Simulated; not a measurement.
# B2ClH4NO: single points with varied inputs

Aim: run B2ClH4NO under a spread of inputs, and see what each costs and gives.

Method: the settings change from run to run; program: unnamed code, Gaussian basis.

### 1 The relaxed structure

The geometry comes from an earlier relaxation with PBE0-D4 in a triple-zeta def2 set; it is a stationary point, not always the lowest conformer.

9 atoms, charge 0, spin multiplicity 1.

Atoms are counted from 1 here; the program's logs count them from 0.

Bond lengths: B1–O2 1.354 Å, B1–H6 1.197 Å, B1–H7 1.197 Å, O2–B3 1.377 Å, B3–N4 1.389 Å, B3–Cl5 1.775 Å, N4–H8 1.005 Å, N4–H9 1.003 Å. Angles: O2–B1–H6 120.8°, O2–B1–H7 116.7°, H6–B1–H7 122.5°, B1–O2–B3 131.0°, O2–B3–N4 118.7°, O2–B3–Cl5 122.0°, N4–B3–Cl5 119.3°, B3–N4–H8 121.5°, B3–N4–H9 123.0°, H8–N4–H9 115.5°.

### 2 B2PLYP/cc-pVDZ

This run has charge +1, multiplicity 2, density fitting with def2-universal-jkfit.

The input, in.yaml:

```yaml
crystal:
  periodic: [false, false, false]
  atoms:
    - {symbol: B, position_ang: [0.274120, 1.769958, -0.615920]}
    - {symbol: O, position_ang: [0.413342, 0.638869, 0.115548]}
    - {symbol: B, position_ang: [-0.214905, -0.582360, 0.019122]}
    - {symbol: N, position_ang: [0.104462, -1.571299, 0.940174]}
    - {symbol: Cl, position_ang: [-1.412075, -0.926312, -1.244827]}
    - {symbol: H, position_ang: [-0.508724, 1.823092, -1.520118]}
    - {symbol: H, position_ang: [0.966959, 2.697204, -0.309218]}
    - {symbol: H, position_ang: [0.778284, -1.411752, 1.668996]}
    - {symbol: H, position_ang: [-0.312961, -2.483600, 0.929143]}
basis:
  gaussian: {orbitals: cc-pVDZ, fitting: {mean_field: def2-universal-jkfit}}
total_charge: 1
magnetization: {spin_polarized: true, initial_magnetization: 1}
hamiltonian: {xc: {name: B2PLYP}}
output: {forces: true}
```

The run is started by

```sh
> dft run in.yaml --threads 2 --pin off --events-out ev --progress --plain --max-ram 4352MiB
```

The log of the run:

```text
Functional definition: B2PLYP
  name "B2PLYP"
  cite "Grimme, J. Chem. Phys. 124, 034108 (2006) doi:10.1063/1.2148954"
  cite "Becke, Phys. Rev. A 38, 3098 (1988) doi:10.1103/PhysRevA.38.3098"
  cite "Lee, Yang & Parr, Phys. Rev. B 37, 785 (1988) doi:10.1103/PhysRevB.37.785"
  parameter a = 0.53
  parameter c = 0.27
  exchange = (1 - a)*b88_x + a*exact_x
  correlation = (1 - c)*lyp_c + c*(mp2_os + mp2_ss)
504 factors; integrals over basis functions are off by at most 2.6e-1 eV
mean field evaluation 1: about -17446.1339 eV, gradient 5.1e1 eV
mean field evaluation 2: about -17446.1336 eV, gradient 5.1e1 eV
mean field evaluation 4: about -17455.3892 eV, gradient 1.3e1 eV
mean field evaluation 8: about -17456.8571 eV, gradient 3.2e0 eV
mean field evaluation 16: about -17457.3517 eV, gradient 2.1e-1 eV
mean field evaluation 32: about -17457.1587 eV, gradient 2.1e0 eV
mean field -17457.35578890 eV, -641.5459922214 hartree, gradient 1.3e-6 eV, S^2 0.763478; 6 other end points of the search recorded, 0 dependent functions left out
9 core orbitals not correlated: weight in the atoms' cores, before any rotation towards them, 1.000 or more for the frozen orbitals, at most 0.000 for the correlated occupied ones
reference -17457.35594173 eV, -641.5459978378 hartree; 14, 13 occupied and 71, 72 virtual orbitals, 504 factors
second order -20.47843773 eV of doubles, -0.00000000 eV of singles
the calculation of the forces begins
Total energy: -17462.88511992 eV, -641.7491913883 hartree
Atom 0 at     0.274120     1.769958    -0.615920 Å, force    -0.059244     1.986860    -1.087223 eV/Å
Atom 1 at     0.413342     0.638869     0.115548 Å, force    -0.172932    -3.018775     1.409014 eV/Å
Atom 2 at    -0.214905    -0.582360     0.019122 Å, force    -0.710553     3.986584    -3.061399 eV/Å
Atom 3 at     0.104462    -1.571299     0.940174 Å, force     0.293873    -1.466716     1.204380 eV/Å
Atom 4 at    -1.412075    -0.926312    -1.244827 Å, force     0.370725    -0.409464     0.631062 eV/Å
Atom 5 at    -0.508724     1.823092    -1.520118 Å, force    -0.080889    -0.102613     0.015432 eV/Å
Atom 6 at     0.966959     2.697204    -0.309218 Å, force     0.015653    -0.106084     0.028865 eV/Å
Atom 7 at     0.778284    -1.411752     1.668996 Å, force     0.774826     0.163870     0.824923 eV/Å
Atom 8 at    -0.312961    -2.483600     0.929143 Å, force    -0.431460    -1.033662     0.034946 eV/Å
Dipole moment:     0.281374    -0.915648     0.835670 e Å
```

Run time: 10 s. Hardware: 2 threads of Arm Neoverse V2, shared host.

Largest force 5.076 eV/Å, ⟨S²⟩ 0.763.

### 3 r2SCAN/STO-3G

Set apart from the defaults: charge +1, multiplicity 2, a point charge of 0.50 e beside it, D4 dispersion.

Edit in.yaml of step 2 so:

```diff
@@ -13,6 +13,6 @@
 basis:
-  gaussian: {orbitals: cc-pVDZ, fitting: {mean_field: def2-universal-jkfit}}
+  gaussian: {orbitals: STO-3G, point_charges: [{charge: 0.50, position_ang: [4.821, 0.575, 0.692]}]}
 total_charge: 1
 magnetization: {spin_polarized: true, initial_magnetization: 1}
-hamiltonian: {xc: {name: B2PLYP}}
+hamiltonian: {xc: {name: r2SCAN}, dispersion: d4}
 output: {forces: true}
```

Same command.

The log of the run:

```text
Functional definition: r2SCAN
  name "r2SCAN"
  cite "Furness, Kaplan, Ning, Perdew & Sun, J. Phys. Chem. Lett. 11, 8208 (2020) doi:10.1021/acs.jpclett.0c02405"
  cite "Furness, Kaplan, Ning, Perdew & Sun, J. Phys. Chem. Lett. 11, 9248 (2020) doi:10.1021/acs.jpclett.0c03077"
  parent r2scan
  parameter k0 = 0.174
  parameter k1 = 0.065
  parameter a1 = 4.9479
  exchange = r2scan_x(k0 = k0, k1 = k1, a1 = a1)
  correlation = r2scan_c
432 factors; integrals over basis functions are off by at most 4.9e-5 eV
mean field evaluation 1: about -17264.1749 eV, gradient 2.2e1 eV
mean field evaluation 2: about -17237.2835 eV, gradient 5.9e1 eV
mean field evaluation 4: about -17265.8279 eV, gradient 1.8e1 eV
mean field evaluation 8: about -17267.2337 eV, gradient 1.1e1 eV
mean field evaluation 16: about -17268.6279 eV, gradient 2.1e-5 eV
mean field evaluation 32: about -17268.6024 eV, gradient 1.2e-1 eV
mean field -17268.62785454 eV, -634.6103685582 hartree, gradient 2.1e-5 eV, S^2 0.759008; 5 other end points of the search recorded, 0 dependent functions left out
the calculation of the forces begins
reference -17268.62786093 eV, -634.6103687928 hartree; 23, 22 occupied and 10, 11 virtual orbitals, 432 factors
Total energy: -17268.66586604 eV, -634.6117654548 hartree
Atom 0 at     0.274120     1.769958    -0.615920 Å, force     0.430535     0.464161     0.398635 eV/Å
Atom 1 at     0.413342     0.638869     0.115548 Å, force    -0.122555     0.832519    -0.424015 eV/Å
Atom 2 at    -0.214905    -0.582360     0.019122 Å, force    -0.440989     0.069227    -0.755081 eV/Å
Atom 3 at     0.104462    -1.571299     0.940174 Å, force    -0.308940     0.870078    -0.455971 eV/Å
Atom 4 at    -1.412075    -0.926312    -1.244827 Å, force    -0.279339    -0.246652    -0.467800 eV/Å
Atom 5 at    -0.508724     1.823092    -1.520118 Å, force    -0.139106     0.200825     0.109566 eV/Å
Atom 6 at     0.966959     2.697204    -0.309218 Å, force     0.017895    -0.018561    -0.305744 eV/Å
Atom 7 at     0.778284    -1.411752     1.668996 Å, force     1.589481     0.139442     1.834281 eV/Å
Atom 8 at    -0.312961    -2.483600     0.929143 Å, force    -0.991502    -2.356071     0.044411 eV/Å
Dipole moment:     0.462379    -0.106960     0.638259 e Å
```

It took 5.5 s on 2 threads of Arm Neoverse V2, shared host.

Largest force 2.557 eV/Å, ⟨S²⟩ 0.759.

### 4 B97/def2-SVPD

Set apart from the defaults: multiplicity 3, restricted open-shell orbitals, atoms shaken by 0.15 Å, density fitting with def2-universal-jkfit.

The input, in.yaml:

```yaml
crystal:
  periodic: [false, false, false]
  atoms:
    - {symbol: B, position_ang: [-0.037363, 1.976880, -0.421721]}
    - {symbol: O, position_ang: [0.321799, 0.481672, -0.029110]}
    - {symbol: B, position_ang: [-0.029136, -0.561443, -0.085415]}
    - {symbol: N, position_ang: [-0.022707, -1.454203, 0.886330]}
    - {symbol: Cl, position_ang: [-1.450776, -0.866727, -1.582385]}
    - {symbol: H, position_ang: [-0.510997, 1.692637, -1.640892]}
    - {symbol: H, position_ang: [1.067794, 2.761690, -0.198004]}
    - {symbol: H, position_ang: [0.772931, -1.388376, 1.634417]}
    - {symbol: H, position_ang: [-0.242026, -2.380083, 0.679443]}
basis:
  gaussian: {orbitals: def2-SVPD, fitting: {mean_field: def2-universal-jkfit}}
magnetization: {spin_polarized: false, initial_magnetization: 2}
hamiltonian: {xc: {name: B97}}
output: {forces: true}
```

The command is unchanged.

The log of the run:

```text
Functional definition: B97
  name "B97"
  cite "Becke, J. Chem. Phys. 107, 8554 (1997) doi:10.1063/1.475007"
  parameter cx = 0.1943
  parameter cx0 = 0.8094
  parameter cx1 = 0.5073
  parameter cx2 = 0.7481
  parameter css0 = 0.1737
  parameter css1 = 2.3487
  parameter css2 = -2.4868
  parameter cos0 = 0.9454
  parameter cos1 = 0.7471
  parameter cos2 = -4.5961
  exchange = spin_sum(e_x_unif_s*poly(b97_u_x, cx0, cx1, cx2)) + cx*exact_x
  correlation = spin_sum(e_c_pw_same_spin*poly(b97_u_same, css0, css1, css2))
      + integral(e_c_pw_opposite_spin*poly(b97_u_opposite, cos0, cos1, cos2))
504 factors; integrals over basis functions are off by at most 3.6e-1 eV
mean field evaluation 1: about -17451.0684 eV, gradient 7.5e1 eV
mean field evaluation 2: about -17451.0644 eV, gradient 7.5e1 eV
mean field evaluation 4: about -17461.9044 eV, gradient 2.1e1 eV
mean field evaluation 8: about -17462.9936 eV, gradient 8.8e0 eV
mean field evaluation 16: about -17463.3667 eV, gradient 2.7e-2 eV
mean field evaluation 32: about -17460.9977 eV, gradient 1.6e1 eV
mean field evaluation 64: about -17451.8656 eV, gradient 6.7e1 eV
mean field -17463.36670136 eV, -641.7668891799 hartree, gradient 8.1e-6 eV, S^2 2.000000; 9 other end points of the search recorded, 0 dependent functions left out
the calculation of the forces begins
reference -17463.36673487 eV, -641.7668904112 hartree; 24, 22 occupied and 118, 120 virtual orbitals, 504 factors
Total energy: -17463.36673487 eV, -641.7668904112 hartree
Atom 0 at    -0.037363     1.976880    -0.421721 Å, force     1.727110    -1.901418     1.350791 eV/Å
Atom 1 at     0.321799     0.481672    -0.029110 Å, force     6.489126    22.726195    -0.766487 eV/Å
Atom 2 at    -0.029136    -0.561443    -0.085415 Å, force    -7.811995   -15.022825    -3.152010 eV/Å
Atom 3 at    -0.022707    -1.454203     0.886330 Å, force     2.608447    -3.068111     4.916518 eV/Å
Atom 4 at    -1.450776    -0.866727    -1.582385 Å, force     0.781636     0.009085     0.439192 eV/Å
Atom 5 at    -0.510997     1.692637    -1.640892 Å, force     0.535575     0.374412     0.195710 eV/Å
Atom 6 at     1.067794     2.761690    -0.198004 Å, force    -1.634232    -0.939923    -1.050549 eV/Å
Atom 7 at     0.772931    -1.388376     1.634417 Å, force    -2.159844    -0.086724    -1.888046 eV/Å
Atom 8 at    -0.242026    -2.380083     0.679443 Å, force    -0.535822    -2.090690    -0.045120 eV/Å
Dipole moment:     0.466205    -0.338161     0.283996 e Å
```

Wall time 21 s (2 threads of Arm Neoverse V2, shared host); peak memory 0.44 GiB.

Largest force 23.647 eV/Å, dipole 3.08 D.

### 5 PBE/def2-TZVPD

Set apart from the defaults: D4 dispersion.

The input, in.yaml:

```yaml
crystal:
  periodic: [false, false, false]
  atoms:
    - {symbol: B, position_ang: [0.274120, 1.769958, -0.615920]}
    - {symbol: O, position_ang: [0.413342, 0.638869, 0.115548]}
    - {symbol: B, position_ang: [-0.214905, -0.582360, 0.019122]}
    - {symbol: N, position_ang: [0.104462, -1.571299, 0.940174]}
    - {symbol: Cl, position_ang: [-1.412075, -0.926312, -1.244827]}
    - {symbol: H, position_ang: [-0.508724, 1.823092, -1.520118]}
    - {symbol: H, position_ang: [0.966959, 2.697204, -0.309218]}
    - {symbol: H, position_ang: [0.778284, -1.411752, 1.668996]}
    - {symbol: H, position_ang: [-0.312961, -2.483600, 0.929143]}
basis:
  gaussian: {orbitals: def2-TZVPD}
hamiltonian: {xc: {name: PBE}, dispersion: d4}
```

The command is unchanged.

The log of the run:

```text
Functional definition: PBE
  name "PBE"
  cite "Perdew, Burke & Ernzerhof, Phys. Rev. Lett. 77, 3865 (1996) doi:10.1103/PhysRevLett.77.3865"
  parent pbe
  parameter kappa = 0.804
  parameter beta = 0.06672455060314922
  exchange = pbe_x(kappa = kappa, mu = beta*pi^2/3)
  correlation = pbe_c(beta = beta)
1177 factors; their error is unknown
mean field evaluation 1: about -17459.2727 eV, gradient 8.6e1 eV
mean field evaluation 2: about -17402.0810 eV, gradient 1.7e2 eV
mean field evaluation 4: about -17472.3052 eV, gradient 1.7e1 eV
mean field evaluation 8: about -17472.8475 eV, gradient 2.0e-1 eV
mean field evaluation 16: about -17472.8311 eV, gradient 1.6e-4 eV
mean field -17472.83107836 eV, -642.1146986196 hartree, gradient 3.1e-5 eV, S^2 0.000000; 0 other end points of the search recorded, 0 dependent functions left out
reference -17472.83114205 eV, -642.1147009601 hartree; 23, 23 occupied and 210, 210 virtual orbitals, 1177 factors
Total energy: -17473.00934934 eV, -642.1212499571 hartree
```

Run time: 3.1 s. Hardware: 2 threads of Arm Neoverse V2, shared host; peak memory 0.29 GiB.

### 6 revPBE0/def2-mTZVPP

This run has charge +1, multiplicity 2, density fitting with cc-pVTZ-jkfit, a grid of angular degree 23, the search for lower states set to light.

Edit in.yaml of step 5 so:

```diff
@@ -13,3 +13,7 @@
 basis:
-  gaussian: {orbitals: def2-TZVPD}
-hamiltonian: {xc: {name: PBE}, dispersion: d4}
+  gaussian: {orbitals: def2-mTZVPP, fitting: {mean_field: cc-pVTZ-jkfit}, final_grid: {core_spheres: 8, valence_spheres: 7, degree: 23}}
+total_charge: 1
+magnetization: {spin_polarized: true, initial_magnetization: 1}
+hamiltonian: {xc: {name: revPBE0}}
+scf: {lower_state_search: light}
+output: {forces: true}
```

Launched as before.

The log of the run:

```text
Functional definition: revPBE0
  name "revPBE0"
  cite "Zhang & Yang, Phys. Rev. Lett. 80, 890 (1998) doi:10.1103/PhysRevLett.80.890"
  cite "Adamo & Barone, J. Chem. Phys. 110, 6158 (1999) doi:10.1063/1.478522"
  cite "Perdew, Burke & Ernzerhof, Phys. Rev. Lett. 77, 3865 (1996) doi:10.1103/PhysRevLett.77.3865"
  parameter a = 0.25
  parameter kappa = 1.245
  parameter beta = 0.06672455060314922
  exchange = (1 - a)*pbe_x(kappa = kappa, mu = beta*pi^2/3) + a*exact_x
  correlation = pbe_c(beta = beta)
557 factors; integrals over basis functions are off by at most 2.4e-1 eV
mean field evaluation 1: about -17452.2032 eV, gradient 6.7e1 eV
mean field evaluation 2: about -17404.7222 eV, gradient 1.2e2 eV
mean field evaluation 4: about -17466.4164 eV, gradient 2.1e1 eV
mean field evaluation 8: about -17469.1578 eV, gradient 3.0e0 eV
mean field evaluation 16: about -17469.2442 eV, gradient 2.6e-2 eV
mean field evaluation 32: about -17469.2442 eV, gradient 1.7e-5 eV
mean field -17469.24415983 eV, -641.9828817948 hartree, gradient 1.7e-5 eV, S^2 0.763332; 5 other end points of the search recorded, 0 dependent functions left out
the calculation of the forces begins
reference -17469.24420139 eV, -641.9828833220 hartree; 23, 22 occupied and 110, 111 virtual orbitals, 557 factors
Total energy: -17469.24420139 eV, -641.9828833220 hartree
Atom 0 at     0.274120     1.769958    -0.615920 Å, force     0.402492    -0.049399     0.459452 eV/Å
Atom 1 at     0.413342     0.638869     0.115548 Å, force    -0.446546    -0.442429    -0.109420 eV/Å
Atom 2 at    -0.214905    -0.582360     0.019122 Å, force    -0.559759     1.622694    -1.737678 eV/Å
Atom 3 at     0.104462    -1.571299     0.940174 Å, force     0.071743    -0.729782     0.880592 eV/Å
Atom 4 at    -1.412075    -0.926312    -1.244827 Å, force     0.439620    -0.185740     0.361526 eV/Å
Atom 5 at    -0.508724     1.823092    -1.520118 Å, force    -0.305057     0.176368    -0.086466 eV/Å
Atom 6 at     0.966959     2.697204    -0.309218 Å, force     0.142033     0.194641    -0.209083 eV/Å
Atom 7 at     0.778284    -1.411752     1.668996 Å, force     0.454017    -0.009785     0.424894 eV/Å
Atom 8 at    -0.312961    -2.483600     0.929143 Å, force    -0.198542    -0.576569     0.016182 eV/Å
Dipole moment:     0.365195    -0.248967     0.586664 e Å
```

It took 6.5 s on 2 threads of Arm Neoverse V2, shared host.

Largest force 2.443 eV/Å, ⟨S²⟩ 0.763.

### 7 CCSD/6-31G

Options: unrestricted orbitals, relativity set to scalar, the search for lower states set to full.

Edit in.yaml of step 6 so:

```diff
@@ -13,7 +13,6 @@
 basis:
-  gaussian: {orbitals: def2-mTZVPP, fitting: {mean_field: cc-pVTZ-jkfit}, final_grid: {core_spheres: 8, valence_spheres: 7, degree: 23}}
-total_charge: 1
-magnetization: {spin_polarized: true, initial_magnetization: 1}
-hamiltonian: {xc: {name: revPBE0}}
-scf: {lower_state_search: light}
-output: {forces: true}
+  gaussian: {orbitals: 6-31G}
+magnetization: {spin_polarized: true, initial_magnetization: 0}
+hamiltonian: {xc: {name: HF}, pseudopotentials: {relativity: scalar}}
+correlation: {method: ccsd}
+scf: {lower_state_search: full}
```

Launched as before.

The log of the run:

```text
Functional definition: HF
  name "HF"
  cite "Fock, Z. Phys. 61, 126 (1930) doi:10.1007/BF01340294"
  parent pbe
  exchange = exact_x
  correlation = 0
727 factors; integrals over basis functions are off by at most 2.3e-4 eV
mean field evaluation 1: about -17464.3964 eV, gradient 2.5e1 eV
mean field evaluation 2: about -17464.3977 eV, gradient 2.5e1 eV
mean field evaluation 4: about -17467.3610 eV, gradient 2.2e0 eV
mean field evaluation 8: about -17467.3901 eV, gradient 1.3e-4 eV
mean field evaluation 16: about -17467.3864 eV, gradient 1.4e-1 eV
mean field -17467.39005176 eV, -641.9147445799 hartree, gradient 7.6e-6 eV, S^2 0.000000; 0 other end points of the search recorded, 0 dependent functions left out
9 core orbitals not correlated: weight in the atoms' cores, before any rotation towards them, 1.000 or more for the frozen orbitals, at most 0.000 for the correlated occupied ones
reference -17467.39005176 eV, -641.9147445799 hartree; 14, 14 occupied and 34, 34 virtual orbitals, 727 factors
second order -10.02314900 eV of doubles, -0.00000000 eV of singles
cycle   1  -10.34783388 eV  change   -3.2e-1 eV  update   9.8e-2
cycle   2  -10.72781923 eV  change   -3.8e-1 eV  update   2.9e-2
cycle   3  -10.83202920 eV  change   -1.0e-1 eV  update   1.6e-2
cycle   4  -10.83425891 eV  change   -2.2e-3 eV  update   4.6e-3
cycle   5  -10.83211420 eV  change    2.1e-3 eV  update   1.8e-3
cycle   6  -10.83169641 eV  change    4.2e-4 eV  update   5.8e-4
cycle   7  -10.83158270 eV  change    1.1e-4 eV  update   1.9e-4
cycle   8  -10.83157305 eV  change    9.6e-6 eV  update   5.7e-5
cycle   9  -10.83159918 eV  change   -2.6e-5 eV  update   1.6e-5
Total energy: -17478.22165094 eV, -642.3127985080 hartree
Relativity: scalar
```

Run time: 1.5 s. Hardware: 2 threads of Arm Neoverse V2, shared host.

⟨S²⟩ 0.000, T1 0.015.

### 8 B2GP-PLYP/STO-3G

This run has density fitting with def2-universal-jkfit.

Edit in.yaml of step 7 so:

```diff
@@ -13,6 +13,3 @@
 basis:
-  gaussian: {orbitals: 6-31G}
-magnetization: {spin_polarized: true, initial_magnetization: 0}
-hamiltonian: {xc: {name: HF}, pseudopotentials: {relativity: scalar}}
-correlation: {method: ccsd}
-scf: {lower_state_search: full}
+  gaussian: {orbitals: STO-3G, fitting: {mean_field: def2-universal-jkfit}}
+hamiltonian: {xc: {name: B2GP-PLYP}}
```

Same command.

The log of the run:

```text
Functional definition: B2GP-PLYP
  name "B2GP-PLYP"
  cite "Karton, Tarnopolsky, Lamère, Schatz & Martin, J. Phys. Chem. A 112, 12868 (2008) doi:10.1021/jp801805p"
  cite "Becke, Phys. Rev. A 38, 3098 (1988) doi:10.1103/PhysRevA.38.3098"
  cite "Lee, Yang & Parr, Phys. Rev. B 37, 785 (1988) doi:10.1103/PhysRevB.37.785"
  parameter a = 0.65
  parameter c = 0.36
  exchange = (1 - a)*b88_x + a*exact_x
  correlation = (1 - c)*lyp_c + c*(mp2_os + mp2_ss)
504 factors; integrals over basis functions are off by at most 9.1e-3 eV
mean field evaluation 1: about -17261.8581 eV, gradient 2.3e1 eV
mean field evaluation 2: about -17261.8579 eV, gradient 2.3e1 eV
mean field evaluation 4: about -17263.7317 eV, gradient 1.6e0 eV
mean field evaluation 8: about -17263.7412 eV, gradient 2.3e-2 eV
mean field -17263.74118072 eV, -634.4307866075 hartree, gradient 1.9e-6 eV, S^2 0.000000; 0 other end points of the search recorded, 0 dependent functions left out
9 core orbitals not correlated: weight in the atoms' cores, before any rotation towards them, 1.000 or more for the frozen orbitals, at most 0.000 for the correlated occupied ones
reference -17263.74127202 eV, -634.4307899627 hartree; 14, 14 occupied and 10, 10 virtual orbitals, 504 factors
second order -5.83245385 eV of doubles, -0.00000000 eV of singles
Total energy: -17265.84095541 eV, -634.5079519040 hartree
```

It took 0.65 s on 2 threads of Arm Neoverse V2, shared host.

[end of part 1 of 2]
